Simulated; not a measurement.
# Al2Ru: rattled cells, part 2 of 2

This session takes Al2Ru and sets out to compute energies and forces of randomly disturbed cells.

DFT PBEsol, scalar-relativistic, plane waves, PAW. Earlier steps stand in the parts before.

## Step 7: Point rms move = 0.092 Å

input.yaml reads:

```yaml
crystal:
  lattice:
    - [0.0, 3.9876480406, 4.3850793487]
    - [2.3505690924, 0.0, 4.3850793487]
    - [2.3505690924, 3.9876480406, 0.0]
  atoms:
    - { symbol: Al, position: [0.0779043782, 0.4355596333, 0.0705975094] }
    - { symbol: Al, position: [0.4071850567, 0.0843630968, 0.416788768] }
    - { symbol: Al, position: [0.1648582066, 0.8237447555, 0.1894951628] }
    - { symbol: Al, position: [0.8608652937, 0.1567012396, 0.8039712508] }
    - { symbol: Ru, position: [0.7433470012, 0.7566166212, 0.7767948228] }
    - { symbol: Ru, position: [0.4958400636, 0.4930146535, 0.4923524863] }
basis:
  ecutwfc: 420
kpoints:
  mp_grid: { grid: [10, 10, 10] }
hamiltonian:
  xc: pbesol
scf:
  occupations: { method: gaussian, width: 0.03 }
output:
  forces: true
  stress: true
  eigenvalues: true
  write_density: true
  write_potential: true
  elf: true
  volumetric_format: npy
```

Launch:

```bash
$ dft run input.yaml --threads 2 --pin off --max-ram 5120MiB --backend cpu --events-out ev --progress --plain --runs-dir out
```

What it wrote:

```text
Warning: RAYON_NUM_THREADS=2 ignored (pool sized by the plan → 2); use --threads N
Engine: dft, x86_64-unknown-linux-gnu
Pseudopotentials: kind: paw
Pseudopotential: Al, paw, valence charge 3, recommended cutoff 420 eV (normal), Al.paw
Pseudopotential: Ru, paw, valence charge 16, recommended cutoff 420 eV (normal), Ru.paw
Functional definition: PBEsol
  exchange = pbesol_x
  correlation = pbesol_c
Crystal: 6 atoms, lattice volume = 82.205 Å³
Basis set: ecut = 420 eV, 1621 PW (Γ), exchange–correlation on 80×72×64 points (8 copies of the dense FFT grid, shifted against one another)
Bands: 28, of which v1, the nominal top of the filled ones, is band 22 counted from 1 (21 counted from 0)
Symmetry: 1 space group operations
Space group: P1 (ITA 1), of the structure as read, at distance tolerance 4.3e-5 Å
k-points: 504 of 1000 (time reversal used)
Non-local potential: Al, projectors of the file, l = 0: 2, l = 1: 2, l = 2: 1
Non-local potential: Ru, projectors of the file, l = 0: 3, l = 1: 2, l = 2: 2, l = 3: 1
PAW form: soft (Blöchl's): semilocal exchange-correlation on the pseudo side does not see the compensation charge
PAW frozen core: Al, regenerated for the run's functional, and the local potential with it (the file was generated under x = pbe(κ = 0.804, μ = 0.2195149727645171), c = pbe(β = 0.06672455060314922))
PAW frozen core: Ru, regenerated for the run's functional, and the local potential with it (the file was generated under x = pbe(κ = 0.804, μ = 0.2195149727645171), c = pbe(β = 0.06672455060314922))
PAW one-centre angular grid: Al, 110 points (default); XC on 64 Gauss nodes
PAW one-centre angular grid: Ru, 590 points (default); XC on 64 Gauss nodes
Initial density: superposition of atomic densities (neutral atoms: chi_scale 0, normalization atom), corrected by the library's trained network
Initial wavefunctions: pseudopotential atomic-orbital guess
Functional: x = pbesol(κ = 0.804, μ = 0.12345679012345678), c = pbesol(β = 0.046)
SCF iter   1: F=—  HF=-13734.952928 eV  |F-HF|=—  |Δ(HF+E_count)|=         —  Δρ=6.94e-3  dr2=3.89e-2  ethr=1.77e-3  ⟨swp⟩=7.2  Hψ=67820  notcnv=0  defer=2
preconditioner: auto → none  [insulator: Δε(μ)=0.053 eV  Ē_g=6.531 eV  σ=0.030 eV  W_gap=0.78  n_scr=16 (ndim 8)  ℏωp=21.7 eV  f_vac=0.000  D(μ)=0.05/eV (n_scr^D=0)  ε∞_Penn≈12.0]
SCF iter   2: F=—  HF=-13734.946018 eV  |F-HF|=—  |Δ(HF+E_count)|=   6.91e-3  Δρ=2.17e-3  dr2=1.63e-3  ethr=8.85e-5  ⟨swp⟩=3.0  Hψ=27502  notcnv=0  defer=714
SCF iter   3: F=—  HF=-13734.945864 eV  |F-HF|=—  |Δ(HF+E_count)|=   1.54e-4  Δρ=6.75e-4  dr2=1.26e-4  ethr=3.72e-6  ⟨swp⟩=2.5  Hψ=23279  notcnv=0  defer=714
SCF iter   4: F=—  HF=-13734.945874 eV  |F-HF|=—  |Δ(HF+E_count)|=   9.46e-6  Δρ=1.69e-4  dr2=3.60e-5  ethr=2.87e-7  ⟨swp⟩=2.0  Hψ=21041  notcnv=0  defer=714
SCF iter   5: F=—  HF=-13734.945866 eV  |F-HF|=—  |Δ(HF+E_count)|=   8.14e-6  Δρ=2.74e-5  dr2=5.02e-7  ethr=8.19e-8  ⟨swp⟩=2.0  Hψ=20286  notcnv=0  defer=714
SCF iter   6: F=-13734.945866 eV  HF=-13734.945866 eV  |F-HF|=3.50e-8  |Δ(HF+E_count)|=   7.18e-8  Δρ=1.15e-5  dr2=7.79e-8  ethr=2.27e-10  ⟨swp⟩=11.9  Hψ=103281  notcnv=0
SCF 1 converged in 6 iterations: F = -13734.945866 eV  dr2 = 7.79e-8
SCF converged after 6 iterations
Free energy (F): -13734.945866 eV
Harris-Foulkes:  -13734.945866 eV  (|F-HF|=3.50e-8)
Internal energy: -13734.945812 eV  (E = F + TS)
E sigma→0 (E₀):  -13734.945839 eV
Entropy (-TS):   -0.000053 eV (-0.009 meV/atom)
Fermi energy:    14.114067 eV
--- Per-component energies (eV) ---
  E_band       = -288.754828
  E_kinetic    = 1134.763445
  E_local      = -4211.011925  (includes V_loc(G=0)·N_el)
  E_nonlocal   = 733.503148
  E_hartree    = 1558.885337
  E_xc         = -542.399604
  E_vxc        = -601.514381  (∫ρ·V_xc dr)
  E_paw        = -8620.346677  (= ΣΔE_a)
  E_vpaw       = -462.266005  (= ΣTr[D̂ρ^β])
  E_aug_tail   = -0.000395  (compensation charges beyond the density's cutoff)
  E_ewald      = -3788.922290
  E_core_change = 0.583148  (= ΣΔE_core)
  E_smearing   = -0.000053  (= −TS)
  E_closure    = 0.000000  (closes the sum)
  Σ components = -13734.945866   (vs F -13734.945866, Δ=0.00e0)
--- Forces (eV/Å), atoms counted from 1 ---
  atom   1  Al    -0.15216339     0.23296881    -0.99231676
  atom   2  Al    -0.39927695     0.62659724     1.07995227
  atom   3  Al    -0.42739642    -0.43064695     0.63417557
  atom   4  Al     1.51457091    -0.09847970    -1.17718750
  atom   5  Ru    -0.94763761    -1.50037173    -0.32462329
  atom   6  Ru     0.41193167     1.16994000     0.78000641
  max |Σ_I F_I| component: 2.82e-5 eV/Å
--- Stress (GPa, compression-positive) ---
        1.458028       1.580147      -1.693044
        1.580148       1.817155       3.336399
       -1.693043       3.336400       1.969435
  P = ⅓ Tr σ = 1.7482 GPa (17.482 kbar)
--- Band table (eV; the first three rows and the last of 504) ---
  k-point 0: bands = ["-58.3599", "-58.3448", "-28.5270", "-28.4462", "-28.4336", "-28.3921", "-28.3814", "-28.3528", "3.0546", "7.8831", "9.3709", "9.5026", "9.9044", "10.3303", "10.6203", "10.7770", "10.9676", "11.2525", "12.1006", "12.7011", "13.0952", "14.1365", "15.7659", "16.1381", "16.5539", "16.6749", "16.9339", "17.4331"]
  k-point 1: bands = ["-58.3596", "-58.3451", "-28.5251", "-28.4483", "-28.4345", "-28.3920", "-28.3807", "-28.3530", "3.1729", "7.8867", "8.9433", "9.6245", "9.6675", "10.5143", "10.6195", "10.9876", "11.1505", "11.2154", "12.0061", "12.7785", "13.0119", "13.6196", "15.5376", "15.8766", "16.4894", "16.6281", "16.7614", "18.0016"]
  k-point 2: bands = ["-58.3588", "-58.3458", "-28.5198", "-28.4542", "-28.4370", "-28.3916", "-28.3789", "-28.3534", "3.5223", "7.8569", "8.3157", "9.3950", "9.6958", "10.4587", "10.6478", "10.9834", "11.3440", "11.6887", "11.9554", "12.6816", "12.8275", "12.9362", "14.7946", "15.8360", "16.3293", "16.3763", "17.2697", "18.2333"]
  k-point 503: bands = ["-58.3584", "-58.3462", "-28.5235", "-28.4523", "-28.4378", "-28.3857", "-28.3835", "-28.3554", "5.5637", "5.9507", "7.4188", "9.6799", "9.7722", "10.0514", "10.3703", "10.8137", "11.1172", "11.8150", "11.8767", "11.9019", "12.9601", "13.2308", "14.6741", "15.0121", "15.8298", "17.3263", "18.2339", "19.6181"]
```

It took 31 s on 2 threads of Intel Xeon 6975P-C (Granite Rapids), shared host; peak memory 1.1 GiB.

Density in a lattice plane of the grid's cell (edges 5.93 and 4.98 Å, at 0.777 of the third edge), which holds Al and Ru.

Values in e/Å³, 10 rows by 12 columns:
```
0.25 0.27 0.25 0.20 0.17 0.21 0.46 2.76 5.57 2.82 0.54 0.29
0.24 0.25 0.29 0.27 0.20 0.19 0.27 1.83 8.44 9.27 3.12 0.43
0.29 0.24 0.32 0.42 0.33 0.22 0.20 0.44 3.56 9.02 7.60 1.47
0.42 0.27 0.31 0.52 0.61 0.36 0.22 0.22 0.44 2.43 4.65 2.13
0.43 0.29 0.29 0.41 0.60 0.51 0.29 0.22 0.24 0.40 0.77 0.78
0.31 0.27 0.26 0.31 0.38 0.40 0.31 0.24 0.23 0.26 0.33 0.35
0.27 0.23 0.22 0.25 0.28 0.28 0.25 0.23 0.22 0.15 0.17 0.28
0.25 0.21 0.18 0.20 0.23 0.24 0.22 0.21 0.23 0.15 0.07 0.11
0.15 0.23 0.18 0.17 0.20 0.25 0.28 0.28 0.27 0.26 0.11 0.07
0.16 0.24 0.21 0.17 0.17 0.25 0.46 0.87 0.72 0.41 0.30 0.17
```
Columns run along the first of these edges and rows up along the second, over one cell in 12 and 10 even steps from the bottom left corner. Atoms in the plane (fractional): Al at (0.86, 0.16), Ru at (0.74, 0.76).

ELF in the same plane.

Ten even steps from ' ' (0.02) to '@' (0.67):
```
++##%%@@%%##**++++++++==--++##%%%%##++++**####++
####%%%%####**++++++++==--++%%@@@@@@@@##==++**##
**********++++++++++++==----**@@%%**##@@##====++
++++++==============++++==--==##@@**--##@@##----
--++++==----====----==++++==--==%%@@%%##@@@@++--
--++++++==========----==++++==--==##@@@@@@@@##==
--++****++++========----==++**++==--++######**==
==++**####**++++==========++******++++==========
++**####%%####**++====--==++**##########**++++==
########%%%%%%##**++========**####****##%%%%%%##
%%##########%%%%##**++======++**##==::::--##@@@@
@@%%##******##%%%%####**++++++**##==..      ==##
**####++++++**########**++++++**##**::        ::
::**##**++====++**##**++==----==**##**::  ....  
..++####++====++****++==--::::::--++##**--      
::++%%%%##**++++++++++==----====----++##%%++::  
```
Columns run along the first of these edges and rows up along the second, over one cell in 24 and 16 even steps from the bottom left corner. Atoms in the plane (fractional): Al at (0.86, 0.16), Ru at (0.74, 0.76).

Both are smooth fields of the valence electrons: close to the nuclei they are not physical.

Outside the cores ELF peaks at 0.74 beside Al, off the lines to its neighbours, 1.1 Å from Al; 0.73 between the atoms, 1.3 Å from Al; 0.68 on the Al–Ru line, 1.0 Å from Al.

## Step 8: Point rms move = 0.203 Å

input.yaml reads:

```yaml
crystal:
  lattice:
    - [-0.1041072055, 3.8143233467, 4.781365031]
    - [2.3200367861, 0.0780563776, 4.6545776922]
    - [2.1660714875, 3.5841428985, 0.1535131705]
  atoms:
    - { symbol: Al, position: [0.1095791633, 0.4037314841, 0.0326763938] }
    - { symbol: Al, position: [0.4506581549, 0.0487392945, 0.4546702877] }
    - { symbol: Al, position: [0.1625835167, 0.8229992952, 0.1601104038] }
    - { symbol: Al, position: [0.7539663989, 0.1884295373, 0.8887746988] }
    - { symbol: Ru, position: [0.7578967449, 0.7695393763, 0.7469956495] }
    - { symbol: Ru, position: [0.5153160212, 0.5165610127, 0.4667725664] }
basis:
  ecutwfc: 420
kpoints:
  mp_grid: { grid: [10, 10, 10] }
hamiltonian:
  xc: pbesol
scf:
  occupations: { method: gaussian, width: 0.03 }
output:
  forces: true
  stress: true
  eigenvalues: true
```

Launch:

```bash
$ dft run input.yaml --threads 2 --pin off --max-ram 5120MiB --backend cpu --events-out ev --progress --plain --runs-dir out
```

What it wrote, cut to the lines that bear on the results:

```text
[...]
SCF converged after 6 iterations
Free energy (F): -13732.517005 eV
[...]
E sigma→0 (E₀):  -13732.516572 eV
Entropy (-TS):   -0.000865 eV (-0.144 meV/atom)
Fermi energy:    15.145091 eV
[...]
--- Forces (eV/Å), atoms counted from 1 ---
  atom   1  Al     2.85037751     2.45351640    -0.36061830
  atom   2  Al    -1.18782062    -3.94939212    -1.66594856
  atom   3  Al     0.78803460    -0.30933778     1.24077128
  atom   4  Al    -1.99259827    -0.12092828     2.74375858
  atom   5  Ru    -0.41649880     0.83973778    -0.81604647
  atom   6  Ru    -0.04149248     1.08639094    -1.14195190
[...]
--- Stress (GPa, compression-positive) ---
       25.954672      10.988269       1.001499
       10.988270      42.082606      -6.314529
        1.001498      -6.314529       0.789895
  P = ⅓ Tr σ = 22.9424 GPa (229.424 kbar)
--- Band table (eV; the first three rows and the last of 504) ---
[...]
```

It took 21 s on 2 threads of Intel Xeon 6975P-C (Granite Rapids), shared host; peak memory 1 GiB.

## Step 9: All points together

Collected from the runs (energy zero: the undisturbed cell):

| rms move (Å) | ΔE (meV/atom) | largest force (eV/Å) | shortest distance (Å) | pressure (GPa) | gap on the mesh (eV) |
| --- | --- | --- | --- | --- | --- |
| 0.000 | 0.0 | 0.00 | 2.57 | 0.0 | 0.08 |
| 0.034 | 8.0 | 0.77 | 2.51 | 0.3 | 0.09 |
| 0.092 | 62.4 | 1.92 | 2.43 | 1.7 | 0.00 |
| 0.182 | 247.0 | 2.44 | 2.42 | 6.1 | 0.00 |
| 0.203 | 467.2 | 4.45 | 2.21 | 22.9 | 0.00 |
| 0.363 | 1166.8 | 12.01 | 1.96 | 37.8 | 0.00 |

## Step 10: What came out

The summary covers parts 1 to 2.

```
      quantity                                      value
costliest cell  1166.8 meV/atom at an rms move of 0.363 Å
```

What this shows: The cost runs from 8.0 to 1166.8 meV/atom. Energy over the square of the rms move lies between 6.8 and 11.3 eV/Å² per atom; a harmonic solid under isotropic random moves would keep it roughly constant, while strain and close contacts change it.
